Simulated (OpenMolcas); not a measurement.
# Re³⁺ among point charges: CASSCF and CASPT2 levels and susceptibility

Aim: the splitting of the states of Re³⁺ in the field of 5 point charges, its lowest levels with spin-orbit coupling and its magnetic susceptibility.

Program: OpenMolcas 26.06. Level of theory: state-averaged CASSCF and CASPT2, spin-orbit coupling by RASSI with atomic mean-field integrals. These are calculated values, not measurements, unless marked.

## 1. The system

```
Species                           : Re³⁺ (rhenium, Z = 75, 72 electrons)
Basis                             : ANO-RCC-VDZP [7s6p4d2f1g], 68 functions
Scalar Hamiltonian                : DKH2, point nucleus
Inactive shells                   : 1s 2s 2p 3s 3p 3d 4s 4p 4d 4f 5s 5p
Active space                      : 4 electrons in 5 orbitals (5d)
Some configurations of this space : 5d⁴
Orbitals                          : optimised for each spin and parity, averaged over all roots
```

Outer shells as boxes (Hund's rule):

5d4
```
5d [↑ ][↑ ][↑ ][↑ ][  ]
```

The ion sits among 5 point charges of -2 e arranged as a square pyramid (C4v), 2.22 Å from the ion, with the axial distance 2.420 Å.

Each step is its own input file, run in one work folder so that later steps find the files of earlier ones. Labels, J, g values, rates, χT and fits are worked out afterwards by a script from the matrices that RASSI stores.

## 2. Basis and integrals

a.inp

```
&GATEWAY
Coord
1

Re 0.0 0.0 0.0
Basis=ANO-RCC-VDZP
Group=NoSym
NoMove
AngMom=0.0 0.0 0.0
AMFI
XField
5 Angstrom 0
2.220000 0.000000 0.000000 -2.000000
0.000000 2.220000 0.000000 -2.000000
-2.220000 0.000000 0.000000 -2.000000
0.000000 -2.220000 0.000000 -2.000000
0.000000 0.000000 2.419800 -2.000000
&SEWARD
```

Command:

```console
$ OMP_NUM_THREADS=1 MOLCAS_MEM=1689 MOLCAS_PROJECT=a pymolcas a.inp > a.log
```

Standard output:

```text
Basis set label: RE.ANO-RCC...7S6P4D2F1G.

      Electronic valence basis set:
      ------------------
      Associated Effective Charge  75.000000 au
      Associated Actual Charge     75.000000 au
      Nuclear Model: Point charge

      Shell  nPrim  nBasis  Cartesian Spherical Contaminant
         s      24       7        X
         p      21       6        X
         d      15       4                 X
         f      11       2                 X
         g       4       1                 X
                  Relativistic Douglas-Kroll-Hess integrals:
                    - DKH order of Hamiltonian: 2
                    - DKH order of Properties : 0
                  Atomic mean-field integrals
```

## 3. CASSCF: quintets, 5 roots

a.inp

```
&RASSCF
FileOrb=start.orb
Symmetry=1
Spin=5
nActEl=4 0 0
Inactive=34
Ras2=5
CIRoot=5 5 1
SDav=5
CIMx=300
Iter=120 100
PrWF=0.3
OrbListing=Nothing
MaxOrb=0
>>> COPY $Project.JobIph JOB001
```

Command:

```console
$ OMP_NUM_THREADS=1 MOLCAS_MEM=1689 MOLCAS_PROJECT=a pymolcas a.inp > a.log
```

start.orb holds the contracted functions of the basis, ordered by shell, or the orbitals of the step before.

Standard output, cut to the lines that bear on the results:

```text
[...]
      Number of active orbitals                  5
[...]
      Spin quantum number                      2.0
[...]
      Active orbitals                            5
[...]
      Number of CSFs                             5
      Number of root(s) required                 5
[...]
      Convergence after 13 iterations
[...]
      Natural orbitals and occupation numbers for root  1
      sym 1:   1.000000   1.000000   1.000000   1.000000   0.000000
      Natural orbitals and occupation numbers for root  2
      sym 1:  -0.000000   1.000000   1.000000   1.000000   1.000000
      Natural orbitals and occupation numbers for root  3
      sym 1:   1.000000   0.000000   1.000000   1.000000   1.000000
::    RASSCF root number  1 Total energy: -16681.95338068
::    RASSCF root number  2 Total energy: -16681.91266413
::    RASSCF root number  3 Total energy: -16681.86411547
::    RASSCF root number  4 Total energy: -16681.86411547
::    RASSCF root number  5 Total energy: -16681.82542755
```

## 4. CASSCF: triplets, 45 roots

a.inp

```
&RASSCF
FileOrb=start.orb
Symmetry=1
Spin=3
nActEl=4 0 0
Inactive=34
Ras2=5
CIRoot=45 45 1
SDav=45
CIMx=300
Iter=120 100
PrWF=0.3
OrbListing=Nothing
MaxOrb=0
>>> COPY $Project.JobIph JOB002
```

Command:

```console
$ OMP_NUM_THREADS=1 MOLCAS_MEM=1689 MOLCAS_PROJECT=a pymolcas a.inp > a.log
```

Standard output, cut to the lines that bear on the results:

```text
[...]
      Number of active orbitals                  5
[...]
      Spin quantum number                      1.0
[...]
      Active orbitals                            5
[...]
      Number of CSFs                            45
      Number of root(s) required                45
[...]
      Convergence after  9 iterations
[...]
      Natural orbitals and occupation numbers for root  1
      sym 1:   0.998713   0.995517   0.991750   0.018502   0.995517
      Natural orbitals and occupation numbers for root  2
      sym 1:   1.027805   0.961822   1.350727   0.043667   0.615979
      Natural orbitals and occupation numbers for root  3
      sym 1:   0.961822   1.027805   1.350727   0.043667   0.615979
::    RASSCF root number  1 Total energy: -16681.87939894
::    RASSCF root number  2 Total energy: -16681.87166141
::    RASSCF root number  3 Total energy: -16681.87166141
[...]
::    RASSCF root number 27 Total energy: -16681.77549983
::    RASSCF root number 28 Total energy: -16681.76976988
::    RASSCF root number 29 Total energy: -16681.76976988
::    RASSCF root number 30 Total energy: -16681.76126660
```

## 5. Reference wave functions, singlets, 50 roots

a.inp

```
&RASSCF
FileOrb=start.orb
Symmetry=1
Spin=1
nActEl=4 0 0
Inactive=34
Ras2=5
CIRoot=50 50 1
SDav=50
CIMx=300
Iter=120 100
PrWF=0.3
OrbListing=Nothing
MaxOrb=0
>>> COPY $Project.JobIph JOB003
```

Command:

```console
$ OMP_NUM_THREADS=1 MOLCAS_MEM=1689 MOLCAS_PROJECT=a pymolcas a.inp > a.log
```

Standard output, cut to the lines that bear on the results:

```text
[...]
      Number of active orbitals                  5
[...]
      Spin quantum number                      0.0
[...]
      Active orbitals                            5
[...]
      Number of CSFs                            50
      Number of root(s) required                50
[...]
      Convergence after 10 iterations
[...]
      Natural orbitals and occupation numbers for root  1
      sym 1:   1.021791   0.958268   1.044763   0.958268   0.016911
      Natural orbitals and occupation numbers for root  2
      sym 1:   1.193995   0.987153   0.808915   0.987153   0.022785
      Natural orbitals and occupation numbers for root  3
      sym 1:   1.030759   0.956703   0.916273   0.956703   0.139563
::    RASSCF root number  1 Total energy: -16681.84450546
::    RASSCF root number  2 Total energy: -16681.83655573
::    RASSCF root number  3 Total energy: -16681.83568723
[...]
::    RASSCF root number 27 Total energy: -16681.73325794
::    RASSCF root number 28 Total energy: -16681.73165970
::    RASSCF root number 29 Total energy: -16681.72596313
::    RASSCF root number 30 Total energy: -16681.72596313
```

## 6. RASSI: spin-orbit coupling between the states

a.inp

```
&RASSI
NrOfJobIphs=3 5 45 50
1 2 3 4 5
1 2 3 4 5 6 7 8 9 10 11 12 13 14 15 16 17 18 19 20 21 22 23 24 25 26 27
28 29 30 31 32 33 34 35 36 37 38 39 40 41 42 43 44 45
1 2 3 4 5 6 7 8 9 10 11 12 13 14 15 16 17 18 19 20 21 22 23 24 25 26 27
28 29 30 31 32 33 34 35 36 37 38 39 40 41 42 43 44 45 46 47 48 49 50
IphNames
JOB001
JOB002
JOB003
EJob
SpinOrbit
DIPRint=1.0
SOCoupling=1000.0
Subsets=2
Property=9
'ANGMOM' 1 'ANGMOM' 2 'ANGMOM' 3 'MLTPL  1' 1 'MLTPL  1' 2 'MLTPL  1' 3
'AMFI' 1 'AMFI' 2 'AMFI' 3
SOProperty=3
'ANGMOM' 1 'ANGMOM' 2 'ANGMOM' 3
```

Standard output, cut to the lines that bear on the results:

```text
SPIN-FREE ENERGIES:
  (Shifted by EMIN (a.u.) =     -16681.9533806814)
 SF State       Relative EMIN(au)   Rel lowest level(eV)    D:o, cm**(-1)      L_eff
     1             0.0000000000        0.0000000000              0.0000         2.0
     2             0.0407165555        1.1079539170           8936.2510         2.0
     6             0.0739817377        2.0131456392          16237.1146         3.3
     7             0.0817192725        2.2236946880          17935.3072         3.0
     8             0.0817192725        2.2236946880          17935.3072         3.0
     9             0.0845074813        2.2995657154          18547.2483         4.0
    10             0.0885844815        2.4105065416          19442.0464         3.9
    11             0.0885844815        2.4105065416          19442.0464         3.9
     3             0.0892652090        2.4290300801          19591.4488         1.8
     4             0.0892652090        2.4290300801          19591.4488         1.8
[...]
Eigenvalues of complex Hamiltonian:
   -----------------------------------
  (Shifted by EMIN (a.u.) =     -16681.9533806814)
 SO State       Relative EMIN(au)   Rel lowest level(eV)    D:o, cm**(-1)     J-value
     1            -0.0167133192        0.0000000000              0.0000         1.3
     2            -0.0150527479        0.0451864484            364.4533         1.4
     3            -0.0097110628        0.1905411025           1536.8176         2.0
     4            -0.0097110628        0.1905411025           1536.8176         2.0
     5            -0.0075159440        0.2502733282           2018.5905         2.2
     6             0.0269468102        1.1880526443           9582.2908         2.3
     7             0.0307241218        1.2908385307          10411.3149         2.1
     8             0.0307241218        1.2908385306          10411.3149         2.1
     9             0.0384206856        1.5002727013          12100.5154         1.5
    10             0.0394609667        1.5285801919          12328.8307         1.5
    11             0.0535383382        1.9116449850          15418.4566         1.9
[...]
```

Time for these steps: 26 s (1 thread of Arm Neoverse V2, shared host).

States without spin-orbit coupling:

| state | degeneracy | E (cm-1) | free-ion L (%) |
| --- | --- | --- | --- |
| quintet | 1 | 0 | D (100) |
| quintet | 1 | 8936 | D (100) |
| triplet | 1 | 16237 | G (53) |
| triplet | 2 | 17935 | G (40) |
| triplet | 1 | 18547 | H (54) |
| triplet | 2 | 19442 | H (50) |
| quintet | 2 | 19591 | D (100) |
| triplet | 1 | 19796 | H (52) |
| triplet | 1 | 20224 | G (51) |
| triplet | 1 | 23355 | H (40) |
| singlet | 1 | 23895 | G (52) |
| triplet | 1 | 24894 | D (33) |
| singlet | 1 | 25640 | I (80) |
| triplet | 2 | 25703 | P (55) |
| singlet | 1 | 25831 | G (71) |
| singlet | 2 | 26101 | I (79) |
| singlet | 1 | 26836 | I (71) |
| triplet | 2 | 27438 | H (51) |
| triplet | 1 | 27644 | G (42) |
| quintet | 1 | 28082 | D (100) |
| triplet | 1 | 28275 | P (36) |
| singlet | 2 | 28583 | G (31) |
| singlet | 1 | 28916 | I (39) |
| triplet | 1 | 29945 | G (57) |

With spin-orbit coupling:

| E (cm-1) | Degeneracy | 2S+1 | g |
| --- | --- | --- | --- |
| 0.0 | 1 | 5 |  |
| 364.5 | 1 | 5 |  |
| 1537 | 2 | 5 | 0.00 0.00 2.13 |
| 2019 | 1 | 5 |  |
| 9582 | 1 | 5 |  |
| 10411 | 2 | 5 | 0.00 0.00 5.59 |
| 12101 | 1 | 5 |  |
| 12329 | 1 | 5 |  |
| 15418 | 1 | 3 |  |
| 16327 | 2 | 3 | 0.00 0.00 1.36 |
| 16349 | 1 | 3 |  |
| 16477 | 1 | 3 |  |
| 17372 | 2 | 3 | 0.00 0.00 0.67 |
| 18369 | 1 | 3 |  |
| 18558 | 1 | 5 |  |
| 18715 | 1 | 3 |  |
| 19087 | 2 | 3 | 0.00 0.00 0.17 |
| 19767 | 1 | 3 |  |
| 19936 | 1 | 3 |  |
| 20124 | 2 | 5 | 0.00 0.00 1.24 |
| 20186 | 1 | 3 |  |
| 20747 | 2 | 3 | 0.00 0.00 0.30 |
| 21214 | 1 | 3 |  |
| 21247 | 2 | 3 | 0.00 0.00 1.25 |

The table of states holds 24 of 76 computed; the rest, higher up, is left out. Principal g values are given for doublets only; a zero marks a field direction without first-order Zeeman splitting.

Powder χT (cm³ K/mol): 0.01 at 2 K, 0.02 at 5 K, 0.04 at 10 K, 0.08 at 20 K, 0.19 at 50 K, 0.37 at 100 K, 0.54 at 150 K, 0.68 at 200 K, 0.79 at 250 K, 0.88 at 300 K.

Orbitals of the lowest block (energies include the constant potential of the surroundings):

```csv
shell,space,energy (hartree),mean occupation,⟨r²⟩ (bohr²)
1s,inactive,-2641.7294,2.000,0.000416
2s,inactive,-462.6349,2.000,0.00679
2p,inactive,-405.2829,6.000,0.00563
3s,inactive,-108.5457,2.000,0.0443
3p,inactive,-91.2186,6.000,0.0450
3d,inactive,-70.7142,10.000,0.0377
4s,inactive,-22.9484,2.000,0.220
4p,inactive,-17.1307,6.000,0.248
4d,inactive,-9.5219,10.000,0.290
4f,inactive,-1.0503,14.000,0.405
5s,inactive,-2.5205,2.000,1.23
5p,inactive,-0.9219,6.000,1.63
5d,RAS2,,4.000,3.90
```

(Part 1 of 2 ends here.)
